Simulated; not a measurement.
# C5H13GaN2: one molecule under many settings

How do the results and run time of C5H13GaN2 respond when the settings are drawn wide?

Computed with an electronic-structure code, Gaussian basis. Level: the settings change from run to run.

1 further run of the same task is left out (it didn't finish). Runs told in other sessions of the task aren't counted.

### Step 1. The relaxed structure

An earlier PBE0-D4 in a triple-zeta def2 set relaxation fixed the geometry.

SMILES `CC1=[N+](C)[GaH-]([CH3])[N]1C`, 21 atoms, charge 0, spin multiplicity 1.

Atoms are counted from 1 here; the program's logs count them from 0.

Bond lengths: C1–C2 1.491 Å, C1–H9 1.093 Å, C1–H10 1.088 Å, C1–H11 1.093 Å, C2–N3 1.322 Å, C2–N7 1.321 Å, N3–C4 1.432 Å, N3–Ga5 2.017 Å, C4–H12 1.090 Å, C4–H13 1.098 Å, C4–H14 1.098 Å, Ga5–C6 1.972 Å, Ga5–N7 2.019 Å, Ga5–H15 1.574 Å, C6–H16 1.093 Å, C6–H17 1.092 Å, C6–H18 1.093 Å, N7–C8 1.433 Å and more. Angles: C2–C1–H9 110.1°, C2–C1–H10 111.9°, C2–C1–H11 110.0°, H9–C1–H10 108.8°, H9–C1–H11 107.1°, H10–C1–H11 108.8°, C1–C2–N3 123.3°, C1–C2–N7 125.2°, N3–C2–N7 111.5°, C2–N3–C4 123.6°, C2–N3–Ga5 91.5°, C4–N3–Ga5 144.8°, N3–C4–H12 109.2°, N3–C4–H13 112.7°, N3–C4–H14 112.7°, H12–C4–H13 107.2°, H12–C4–H14 107.2°, H13–C4–H14 107.6° and more.

### Step 2. MP2/def2-mTZVP

Input file in.yaml:

```yaml
crystal:
  periodic: [false, false, false]
  atoms:
    - {symbol: C, position_ang: [1.679413, -0.255153, -1.435437]}
    - {symbol: C, position_ang: [0.460564, 0.013623, -0.619030]}
    - {symbol: N, position_ang: [-0.550439, -0.833591, -0.524171]}
    - {symbol: C, position_ang: [-0.601222, -2.087007, -1.215152]}
    - {symbol: Ga, position_ang: [-1.562298, 0.426272, 0.682459]}
    - {symbol: C, position_ang: [-1.612001, -0.150157, 2.567345]}
    - {symbol: N, position_ang: [0.244722, 1.106539, 0.091295]}
    - {symbol: C, position_ang: [1.159048, 2.205754, 0.193157]}
    - {symbol: H, position_ang: [2.170021, -1.167792, -1.087959]}
    - {symbol: H, position_ang: [2.391335, 0.566269, -1.385251]}
    - {symbol: H, position_ang: [1.401195, -0.416858, -2.479875]}
    - {symbol: H, position_ang: [-1.502706, -2.623616, -0.918209]}
    - {symbol: H, position_ang: [0.253805, -2.734278, -0.980459]}
    - {symbol: H, position_ang: [-0.638345, -1.969156, -2.306511]}
    - {symbol: H, position_ang: [-2.748188, 1.149487, -0.057939]}
    - {symbol: H, position_ang: [-1.781119, 0.700778, 3.232055]}
    - {symbol: H, position_ang: [-0.671783, -0.626609, 2.851760]}
    - {symbol: H, position_ang: [-2.423357, -0.862478, 2.737125]}
    - {symbol: H, position_ang: [0.730291, 2.961871, 0.851594]}
    - {symbol: H, position_ang: [1.350177, 2.691006, -0.772353]}
    - {symbol: H, position_ang: [2.126288, 1.915795, 0.622657]}
basis:
  gaussian: {orbitals: def2-mTZVP}
hamiltonian: {xc: {name: HF}}
correlation: {method: mp2}
```

On the command line:

```
$ dft run in.yaml --threads 4 --pin off --events-out ev --progress --plain --max-ram 41984MiB --backend cpu
```

The log of the run:

```text
Functional definition: HF
  name "HF"
  cite "Fock, Z. Phys. 61, 126 (1930) doi:10.1007/BF01340294"
  parent pbe
  exchange = exact_x
  correlation = 0
1988 factors; integrals over basis functions are off by at most 1.2e-3 eV
mean field evaluation 1: about -60651.9053 eV, gradient 5.0e1 eV
mean field evaluation 2: about -60651.9107 eV, gradient 5.0e1 eV
mean field evaluation 4: about -60658.2010 eV, gradient 5.8e0 eV
mean field evaluation 8: about -60658.2956 eV, gradient 3.3e-1 eV
mean field -60658.29594613 eV, -2229.1512603504 hartree, gradient 1.3e-6 eV, S^2 0.000000; 0 other end points of the search recorded, 0 dependent functions left out
16 core orbitals not correlated: weight in the atoms' cores, before any rotation towards them, 1.000 or more for the frozen orbitals, at most 0.000 for the correlated occupied ones
reference -60658.29594613 eV, -2229.1512603504 hartree; 28, 28 occupied and 164, 164 virtual orbitals, 1988 factors
second order -33.02647567 eV of doubles, -0.00000000 eV of singles
Total energy: -60691.32242179 eV, -2230.3649609450 hartree
```

It took 4.8 s on 4 threads of AMD EPYC 7R13, shared host.

### Step 3. SVWN5/ANO-RCC-VTZP

Options: charge -1, multiplicity 2.

in.yaml, as its differences from that of step 2:

```diff
@@ -25,4 +25,6 @@
 basis:
-  gaussian: {orbitals: def2-mTZVP}
-hamiltonian: {xc: {name: HF}}
-correlation: {method: mp2}
+  gaussian: {orbitals: ANO-RCC-VTZP}
+total_charge: -1
+magnetization: {spin_polarized: true, initial_magnetization: 1}
+hamiltonian: {xc: {name: SVWN5}}
+output: {forces: true}
```

On the command line:

```
$ dft run in.yaml --threads 4 --pin off --events-out ev --progress --plain --max-ram 41984MiB --backend cuda --devices 0, --max-vram 37GiB
```

The log of the run:

```text
Functional definition: SVWN5
  name "SVWN5"
  cite "Dirac, Proc. Camb. Phil. Soc. 26, 376 (1930) doi:10.1017/S0305004100016108"
  cite "Slater, Phys. Rev. 81, 385 (1951) doi:10.1103/PhysRev.81.385"
  cite "Vosko, Wilk & Nusair, Can. J. Phys. 58, 1200 (1980) doi:10.1139/p80-159"
  exchange = slater_x
  correlation = vwn5_c
2728 factors; their error is unknown
mean field evaluation 1: about -61092.8240 eV, gradient 8.0e1 eV
mean field evaluation 2: about -60901.9097 eV, gradient 2.0e2 eV
mean field evaluation 4: about -61118.3699 eV, gradient 2.5e1 eV
mean field evaluation 8: about -61120.8987 eV, gradient 1.8e0 eV
mean field evaluation 16: about -61120.8501 eV, gradient 9.2e-3 eV
mean field evaluation 32: about -61119.6971 eV, gradient 6.5e0 eV
mean field -61120.85006447 eV, -2246.1498106692 hartree, gradient 1.7e-5 eV, S^2 0.750185; 10 other end points of the search recorded, 0 dependent functions left out
the calculation of the forces begins
reference -61120.85012166 eV, -2246.1498127708 hartree; 45, 44 occupied and 390, 391 virtual orbitals, 2728 factors
Total energy: -61120.85012166 eV, -2246.1498127708 hartree
Relativity: scalar
Atom 0 at     1.679413    -0.255153    -1.435437 Å, force    -0.678058     0.199713     0.428570 eV/Å
Atom 1 at     0.460564     0.013623    -0.619030 Å, force     0.236619    -0.009857    -0.280521 eV/Å
Atom 2 at    -0.550439    -0.833591    -0.524171 Å, force    -0.227647    -0.069094     0.091530 eV/Å
Atom 3 at    -0.601222    -2.087007    -1.215152 Å, force    -0.021401     0.607375     0.385187 eV/Å
Atom 4 at    -1.562298     0.426272     0.682459 Å, force     0.469391    -0.160439    -0.043691 eV/Å
Atom 5 at    -1.612001    -0.150157     2.567345 Å, force    -0.032915     0.179867    -0.530619 eV/Å
Atom 6 at     0.244722     1.106539     0.091295 Å, force    -0.145616     0.148890     0.185565 eV/Å
Atom 7 at     1.159048     2.205754     0.193157 Å, force    -0.475533    -0.529018     0.001982 eV/Å
Atom 8 at     2.170021    -1.167792    -1.087959 Å, force     0.223937    -0.412140     0.137826 eV/Å
Atom 9 at     2.391335     0.566269    -1.385251 Å, force     0.258590     0.300327     0.024383 eV/Å
Atom 10 at     1.401195    -0.416858    -2.479875 Å, force    -0.082750    -0.084317    -0.362710 eV/Å
Atom 11 at    -1.502706    -2.623616    -0.918209 Å, force    -0.296125    -0.200122     0.103821 eV/Å
Atom 12 at     0.253805    -2.734278    -0.980459 Å, force     0.312689    -0.191257     0.063668 eV/Å
Atom 13 at    -0.638345    -1.969156    -2.306511 Å, force     0.031792     0.055482    -0.418688 eV/Å
Atom 14 at    -2.748188     1.149487    -0.057939 Å, force     0.149058    -0.104268     0.125591 eV/Å
Atom 15 at    -1.781119     0.700778     3.232055 Å, force    -0.035307     0.274582     0.142053 eV/Å
Atom 16 at    -0.671783    -0.626609     2.851760 Å, force     0.266996    -0.102308    -0.022198 eV/Å
Atom 17 at    -2.423357    -0.862478     2.737125 Å, force    -0.238097    -0.209946    -0.007153 eV/Å
Atom 18 at     0.730291     2.961871     0.851594 Å, force    -0.131443     0.264058     0.238487 eV/Å
Atom 19 at     1.350177     2.691006    -0.772353 Å, force     0.097226     0.150187    -0.375166 eV/Å
Atom 20 at     2.126288     1.915795     0.622657 Å, force     0.318593    -0.107715     0.112082 eV/Å
Dipole moment:    -0.890295     0.225490     0.446389 e Å
```

Run time: 20 s. Hardware: 1 × H100 (card shared with other runs) with 4 threads of AMD EPYC 7R13, shared host; peak host memory 1.3 GiB.

Largest force 0.827 eV/Å, ⟨S²⟩ 0.750.

### Step 4. BHLYP/def2-mTZVPP

Options: unrestricted orbitals, D3(BJ) dispersion.

in.yaml, as its differences from that of step 3:

```diff
@@ -25,6 +25,5 @@
 basis:
-  gaussian: {orbitals: ANO-RCC-VTZP}
-total_charge: -1
-magnetization: {spin_polarized: true, initial_magnetization: 1}
-hamiltonian: {xc: {name: SVWN5}}
+  gaussian: {orbitals: def2-mTZVPP}
+magnetization: {spin_polarized: true, initial_magnetization: 0}
+hamiltonian: {xc: {name: BHLYP}, dispersion: d3bj}
 output: {forces: true}
```

On the command line:

```
$ dft run in.yaml --threads 4 --pin off --events-out ev --progress --plain --max-ram 41984MiB --backend cpu
```

The log of the run:

```text
Functional definition: BHLYP
  name "BHLYP"
  cite "Becke, J. Chem. Phys. 98, 1372 (1993) doi:10.1063/1.464304"
  cite "Becke, Phys. Rev. A 38, 3098 (1988) doi:10.1103/PhysRevA.38.3098"
  cite "Lee, Yang & Parr, Phys. Rev. B 37, 785 (1988) doi:10.1103/PhysRevB.37.785"
  parameter a = 0.5
  exchange = (1 - a)*b88_x + a*exact_x
  correlation = lyp_c
2268 factors; integrals over basis functions are off by at most 1.1e-3 eV
mean field evaluation 1: about -60741.4373 eV, gradient 5.1e1 eV
mean field evaluation 2: about -60742.4403 eV, gradient 4.9e1 eV
mean field evaluation 4: about -60752.5240 eV, gradient 2.2e0 eV
mean field evaluation 8: about -60752.5949 eV, gradient 1.4e-1 eV
mean field evaluation 16: about -60752.5950 eV, gradient 7.9e-5 eV
mean field -60752.59495637 eV, -2232.6166850588 hartree, gradient 7.9e-5 eV, S^2 0.000000; 0 other end points of the search recorded, 0 dependent functions left out
the calculation of the forces begins
reference -60752.59519473 eV, -2232.6166938182 hartree; 44, 44 occupied and 200, 200 virtual orbitals, 2268 factors
Total energy: -60753.26977857 eV, -2232.6414843173 hartree
Atom 0 at     1.679413    -0.255153    -1.435437 Å, force     0.211715    -0.056447    -0.147608 eV/Å
Atom 1 at     0.460564     0.013623    -0.619030 Å, force    -0.304931     0.068842     0.207605 eV/Å
Atom 2 at    -0.550439    -0.833591    -0.524171 Å, force     0.340840     0.309678    -0.014590 eV/Å
Atom 3 at    -0.601222    -2.087007    -1.215152 Å, force     0.003520    -0.290139    -0.169612 eV/Å
Atom 4 at    -1.562298     0.426272     0.682459 Å, force    -0.096042     0.076871    -0.128389 eV/Å
Atom 5 at    -1.612001    -0.150157     2.567345 Å, force    -0.026480    -0.079371     0.286604 eV/Å
Atom 6 at     0.244722     1.106539     0.091295 Å, force     0.055013    -0.400606    -0.241098 eV/Å
Atom 7 at     1.159048     2.205754     0.193157 Å, force     0.217518     0.254732     0.018542 eV/Å
Atom 8 at     2.170021    -1.167792    -1.087959 Å, force    -0.132325     0.229626    -0.067251 eV/Å
Atom 9 at     2.391335     0.566269    -1.385251 Å, force    -0.189135    -0.210456    -0.010032 eV/Å
Atom 10 at     1.401195    -0.416858    -2.479875 Å, force     0.050921     0.050140     0.262844 eV/Å
Atom 11 at    -1.502706    -2.623616    -0.918209 Å, force     0.223667     0.153137    -0.061428 eV/Å
Atom 12 at     0.253805    -2.734278    -0.980459 Å, force    -0.222661     0.174902    -0.051008 eV/Å
Atom 13 at    -0.638345    -1.969156    -2.306511 Å, force     0.007967    -0.017525     0.287638 eV/Å
Atom 14 at    -2.748188     1.149487    -0.057939 Å, force     0.072916    -0.050441     0.066955 eV/Å
Atom 15 at    -1.781119     0.700778     3.232055 Å, force     0.046170    -0.207383    -0.134940 eV/Å
Atom 16 at    -0.671783    -0.626609     2.851760 Å, force    -0.229096     0.112558    -0.058054 eV/Å
Atom 17 at    -2.423357    -0.862478     2.737125 Å, force     0.195872     0.157043    -0.020469 eV/Å
Atom 18 at     0.730291     2.961871     0.851594 Å, force     0.090056    -0.205278    -0.162858 eV/Å
Atom 19 at     1.350177     2.691006    -0.772353 Å, force    -0.058282    -0.134622     0.246777 eV/Å
Atom 20 at     2.126288     1.915795     0.622657 Å, force    -0.257223     0.064739    -0.109629 eV/Å
Dipole moment:     0.605673    -0.142250    -0.340527 e Å
```

Wall time 13 s (4 threads of AMD EPYC 7R13, shared host); peak memory 1.2 GiB.

Largest force 0.471 eV/Å, dipole 3.41 D, ⟨S²⟩ 0.000.

### Step 5. wB97X/def2-TZVPP

in.yaml, as its differences from that of step 4:

```diff
@@ -25,5 +25,4 @@
 basis:
-  gaussian: {orbitals: def2-mTZVPP}
-magnetization: {spin_polarized: true, initial_magnetization: 0}
-hamiltonian: {xc: {name: BHLYP}, dispersion: d3bj}
+  gaussian: {orbitals: def2-TZVPP}
+hamiltonian: {xc: {name: wB97X}}
 output: {forces: true}
```

On the command line:

```
$ dft run in.yaml --threads 4 --pin off --events-out ev --progress --plain --max-ram 41984MiB --backend cuda --devices 0, --max-vram 37GiB
```

The log of the run:

```text
Functional definition: wB97X
  name "wB97X"
  cite "Chai & Head-Gordon, J. Chem. Phys. 128, 084106 (2008) doi:10.1063/1.2834918"
  cite "Becke, J. Chem. Phys. 107, 8554 (1997) doi:10.1063/1.475007"
  parameter omega = 0.3/bohr
  parameter cx = 0.157706
  parameter cx1 = 0.726479
  parameter cx2 = 1.04760
  parameter cx3 = -5.70635
  parameter cx4 = 13.2794
  parameter css1 = -4.33879
  parameter css2 = 18.2308
  parameter css3 = -31.7430
  parameter css4 = 17.2901
  parameter cos1 = 2.37031
  parameter cos2 = -11.3995
  parameter cos3 = 6.58405
  parameter cos4 = -3.78132
  # The coefficients of nought are those of the uniform gas.
  exchange = spin_sum(e_x_unif_sr(omega)*poly(b97_u_x, 1 - cx, cx1, cx2, cx3, cx4)) + cx*exact_x_sr(omega)
      + exact_x_lr(omega)
  correlation = spin_sum(e_c_pw_same_spin*poly(b97_u_same, 1, css1, css2, css3, css4))
      + integral(e_c_pw_opposite_spin*poly(b97_u_opposite, 1, cos1, cos2, cos3, cos4))
2380 factors; their error is unknown
607 factors; integrals over basis functions are off by at most 7.8e-6 eV
mean field evaluation 1: about -60748.4058 eV, gradient 7.0e1 eV
mean field evaluation 2: about -60751.7301 eV, gradient 6.1e1 eV
mean field evaluation 4: about -60758.2954 eV, gradient 2.8e0 eV
mean field evaluation 8: about -60758.3123 eV, gradient 6.0e-2 eV
mean field evaluation 16: about -60758.4009 eV, gradient 9.9e-4 eV
mean field -60758.40092349 eV, -2232.8300504150 hartree, gradient 6.8e-5 eV, S^2 0.000000; 0 other end points of the search recorded, 0 dependent functions left out
the calculation of the forces begins
reference -60758.40087502 eV, -2232.8300486338 hartree; 44, 44 occupied and 403, 403 virtual orbitals, 2380 factors
Total energy: -60758.40087502 eV, -2232.8300486338 hartree
Atom 0 at     1.679413    -0.255153    -1.435437 Å, force     0.163547    -0.056085    -0.122503 eV/Å
Atom 1 at     0.460564     0.013623    -0.619030 Å, force    -0.130763     0.022018     0.084777 eV/Å
Atom 2 at    -0.550439    -0.833591    -0.524171 Å, force     0.022965     0.176280     0.082099 eV/Å
Atom 3 at    -0.601222    -2.087007    -1.215152 Å, force     0.005685    -0.251575    -0.154384 eV/Å
Atom 4 at    -1.562298     0.426272     0.682459 Å, force    -0.079241     0.021864     0.031067 eV/Å
Atom 5 at    -1.612001    -0.150157     2.567345 Å, force    -0.026686     0.017823    -0.020236 eV/Å
Atom 6 at     0.244722     1.106539     0.091295 Å, force    -0.114000    -0.161087    -0.024663 eV/Å
Atom 7 at     1.159048     2.205754     0.193157 Å, force     0.199554     0.226783     0.010687 eV/Å
Atom 8 at     2.170021    -1.167792    -1.087959 Å, force    -0.033878     0.052746    -0.012260 eV/Å
Atom 9 at     2.391335     0.566269    -1.385251 Å, force    -0.025153    -0.035855    -0.006077 eV/Å
Atom 10 at     1.401195    -0.416858    -2.479875 Å, force     0.008705     0.012322     0.061182 eV/Å
Atom 11 at    -1.502706    -2.623616    -0.918209 Å, force     0.045799     0.020020    -0.018510 eV/Å
Atom 12 at     0.253805    -2.734278    -0.980459 Å, force    -0.045188     0.042321    -0.006459 eV/Å
Atom 13 at    -0.638345    -1.969156    -2.306511 Å, force     0.002815     0.003248     0.068124 eV/Å
Atom 14 at    -2.748188     1.149487    -0.057939 Å, force     0.050429    -0.034303     0.044473 eV/Å
Atom 15 at    -1.781119     0.700778     3.232055 Å, force     0.009909    -0.054923    -0.020847 eV/Å
Atom 16 at    -0.671783    -0.626609     2.851760 Å, force    -0.049230     0.020380    -0.000707 eV/Å
Atom 17 at    -2.423357    -0.862478     2.737125 Å, force     0.047262     0.035662     0.007043 eV/Å
Atom 18 at     0.730291     2.961871     0.851594 Å, force     0.026237    -0.032803    -0.032746 eV/Å
Atom 19 at     1.350177     2.691006    -0.772353 Å, force    -0.016613    -0.035696     0.056078 eV/Å
Atom 20 at     2.126288     1.915795     0.622657 Å, force    -0.062155     0.010860    -0.026136 eV/Å
Dipole moment:     0.607742    -0.148091    -0.322302 e Å
```

Wall time 7 s (1 × H100 (card shared with other runs) with 4 threads of AMD EPYC 7R13, shared host); peak host memory 1.1 GiB.

Largest force 0.302 eV/Å, dipole 3.38 D.

### Step 6. B2PLYP/x2c-TZVPPall

Set apart from the defaults: multiplicity 3, atoms shaken by 0.03 Å, the search for lower states set to full.

Input file in.yaml:

```yaml
crystal:
  periodic: [false, false, false]
  atoms:
    - {symbol: C, position_ang: [1.681508, -0.252577, -1.447882]}
    - {symbol: C, position_ang: [0.476486, 0.004573, -0.600531]}
    - {symbol: N, position_ang: [-0.542300, -0.842355, -0.538096]}
    - {symbol: C, position_ang: [-0.595445, -2.177328, -1.176151]}
    - {symbol: Ga, position_ang: [-1.569725, 0.369939, 0.635862]}
    - {symbol: C, position_ang: [-1.602345, -0.124980, 2.528603]}
    - {symbol: N, position_ang: [0.273156, 1.135100, 0.102055]}
    - {symbol: C, position_ang: [1.122129, 2.263338, 0.171462]}
    - {symbol: H, position_ang: [2.165365, -1.217848, -1.045286]}
    - {symbol: H, position_ang: [2.391906, 0.546779, -1.357605]}
    - {symbol: H, position_ang: [1.392955, -0.458540, -2.540785]}
    - {symbol: H, position_ang: [-1.520771, -2.582739, -0.922070]}
    - {symbol: H, position_ang: [0.231764, -2.716075, -0.992857]}
    - {symbol: H, position_ang: [-0.670434, -1.967748, -2.285757]}
    - {symbol: H, position_ang: [-2.771194, 1.180441, -0.081157]}
    - {symbol: H, position_ang: [-1.750064, 0.688436, 3.235884]}
    - {symbol: H, position_ang: [-0.677245, -0.666068, 2.808000]}
    - {symbol: H, position_ang: [-2.407609, -0.815312, 2.748754]}
    - {symbol: H, position_ang: [0.752935, 2.955954, 0.904353]}
    - {symbol: H, position_ang: [1.331699, 2.729623, -0.775595]}
    - {symbol: H, position_ang: [2.189871, 1.941939, 0.612818]}
basis:
  gaussian: {orbitals: x2c-TZVPPall}
magnetization: {spin_polarized: true, initial_magnetization: 2}
hamiltonian: {xc: {name: B2PLYP}}
scf: {lower_state_search: full}
```

Launched as before.

The log of the run:

```text
Functional definition: B2PLYP
  name "B2PLYP"
  cite "Grimme, J. Chem. Phys. 124, 034108 (2006) doi:10.1063/1.2148954"
  cite "Becke, Phys. Rev. A 38, 3098 (1988) doi:10.1103/PhysRevA.38.3098"
  cite "Lee, Yang & Parr, Phys. Rev. B 37, 785 (1988) doi:10.1103/PhysRevB.37.785"
  parameter a = 0.53
  parameter c = 0.27
  exchange = (1 - a)*b88_x + a*exact_x
  correlation = (1 - c)*lyp_c + c*(mp2_os + mp2_ss)
2646 factors; integrals over basis functions are off by at most 1.1e-3 eV
mean field evaluation 1: about -61232.6093 eV, gradient 5.0e1 eV
mean field evaluation 2: about -61232.8241 eV, gradient 5.0e1 eV
mean field evaluation 4: about -61244.1390 eV, gradient 6.7e0 eV
mean field evaluation 8: about -61244.3463 eV, gradient 7.7e-1 eV
mean field evaluation 16: about -61244.3547 eV, gradient 1.3e-2 eV
mean field evaluation 32: about -61244.3547 eV, gradient 6.6e-6 eV
mean field evaluation 64: about -61244.3547 eV, gradient 2.6e-2 eV
mean field evaluation 96: about -61244.3536 eV, gradient 3.2e-1 eV
mean field evaluation 128: about -61244.1422 eV, gradient 1.2e0 eV
mean field evaluation 160: about -61243.7672 eV, gradient 5.2e0 eV
mean field evaluation 192: about -61111.2843 eV, gradient 1.3e2 eV
mean field evaluation 224: about -61244.3547 eV, gradient 1.1e-5 eV
mean field evaluation 256: about -61244.3547 eV, gradient 5.1e-5 eV
mean field -61244.35474865 eV, -2250.6885240983 hartree, gradient 6.6e-6 eV, S^2 2.022363; 6 other end points of the search recorded, 0 dependent functions left out
16 core orbitals not correlated: weight in the atoms' cores, before any rotation towards them, 1.000 or more for the frozen orbitals, at most 0.000 for the correlated occupied ones
reference -61244.35499633 eV, -2250.6885332002 hartree; 29, 27 occupied and 402, 404 virtual orbitals, 2646 factors
second order -49.55297809 eV of doubles, -0.00000000 eV of singles
Total energy: -61257.73430041 eV, -2251.1802135565 hartree
Relativity: scalar
```

Run time: 33 s. Hardware: 1 × H100 (card shared with other runs) with 4 threads of AMD EPYC 7R13, shared host; peak host memory 2.3 GiB.

⟨S²⟩ 2.022.

(Continued in part 2 of 2.)
